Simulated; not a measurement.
Geometry optimisation, DFT PBE-D3(BJ), scalar-relativistic, plane waves, PAW.

The input (input.yaml):

```yaml
crystal:
  lattice:
    - [0.0, 4.355, 4.355]
    - [4.355, 0.0, 4.355]
    - [4.355, 4.355, 0.0]
  atoms:
    - { symbol: Mg, position: [0.0, 0.0, 0.0] }
    - { symbol: O, position: [0.25, 0.25, 0.25] }
    - { symbol: Mg, position: [0.0, 0.0, 0.5] }
    - { symbol: O, position: [0.25, 0.25, 0.75] }
    - { symbol: Mg, position: [0.0, 0.5, 0.0] }
    - { symbol: O, position: [0.25, 0.75, 0.25] }
    - { symbol: Mg, position: [0.0, 0.5, 0.5] }
    - { symbol: O, position: [0.25, 0.75, 0.75] }
    - { symbol: Mg, position: [0.5, 0.0, 0.0] }
    - { symbol: O, position: [0.75, 0.25, 0.25] }
    - { symbol: Mg, position: [0.5, 0.0, 0.5] }
    - { symbol: O, position: [0.75, 0.25, 0.75] }
    - { symbol: Mg, position: [0.5, 0.5, 0.0] }
    - { symbol: O, position: [0.75, 0.75, 0.25] }
    - { symbol: Mg, position: [0.5, 0.5, 0.5] }
    - { symbol: O, position: [0.75, 0.75, 0.75] }
    - { symbol: Si, position: [0.3879913, 0.3652478, 0.8707411] }
basis:
  ecutwfc: 420.0
kpoints:
  mp_grid: { grid: [2, 2, 2] }
hamiltonian:
  xc: pbe
  dispersion: d3bj
  pseudopotentials: { kind: paw, paw: { folder: soft_1 } }
scf:
  occupations: { method: fermi_dirac, width: 0.05 }
  lower_state_search: "off"
relax:
  f_tol: 0.08
  max_steps: 25
  adjacent_minimum: "off"
```

Launched with:

```bash
$ dft run input.yaml --threads 1 --pin off --max-ram 3072MiB --backend cpu --events-out ev --progress --plain --runs-dir out
```

Q: Where does it end, and by what steps?

A: The run converged. Limits of this set-up: coarse k mesh, a small cell, in which the defect meets its images. After 12 steps the energy has fallen by 11.827 eV; Mg9 moved furthest, 1.11 Å. The start is strongly strained (largest force component 8 eV/Å), so its close contacts needn't be bonds. Parted: O2–Mg9 (2.18 → 3.20 Å), O4–Mg9 (2.18 → 3.19 Å), O8–Si17 (1.94 → 3.08 Å), Mg9–O12 (2.18 → 3.11 Å). Joined: Mg1–Si17 (3.55 → 2.90 Å), Mg3–Si17 (3.54 → 2.85 Å), Mg9–O10 (3.77 → 2.43 Å).

```csv
step,energy less start (eV),largest force component (eV/Å),accepted
0,0.0000,8.325,yes
1,-6.4304,3.450,yes
2,-8.7159,1.352,yes
3,-9.0933,1.773,yes
4,-9.7887,2.041,yes
5,-10.4367,1.435,yes
6,-11.1463,1.127,yes
7,-11.5311,0.834,yes
8,-11.6990,0.616,yes
9,-11.7994,0.271,yes
10,-11.8164,0.217,yes
11,-11.8262,0.097,yes
12,-11.8274,0.057,yes
```

```xyz
17
Lattice="0.0000 4.3550 4.3550 4.3550 0.0000 4.3550 4.3550 4.3550 0.0000" Properties=species:S:1:pos:R:3
Mg 0.102 -0.062 0.083
O 2.392 2.166 2.188
Mg 2.252 2.071 0.086
O 4.365 4.141 2.189
Mg 2.049 0.135 2.248
O 4.435 2.094 4.307
Mg 4.419 2.110 2.207
O 6.761 4.133 4.441
Mg -0.677 2.847 1.611
O 2.309 4.222 4.502
Mg 2.289 4.246 2.259
O 4.216 6.689 4.634
Mg 2.367 1.832 4.330
O 4.467 4.482 6.489
Mg 4.735 4.134 4.344
O 6.397 6.424 6.490
Si 4.764 6.077 3.133
```

Whether the end is a true minimum wasn't checked by a vibrational analysis.

Run time: 69 s on 1 thread of Arm Neoverse V1, with other jobs on the host, peak memory 0.41 GiB.
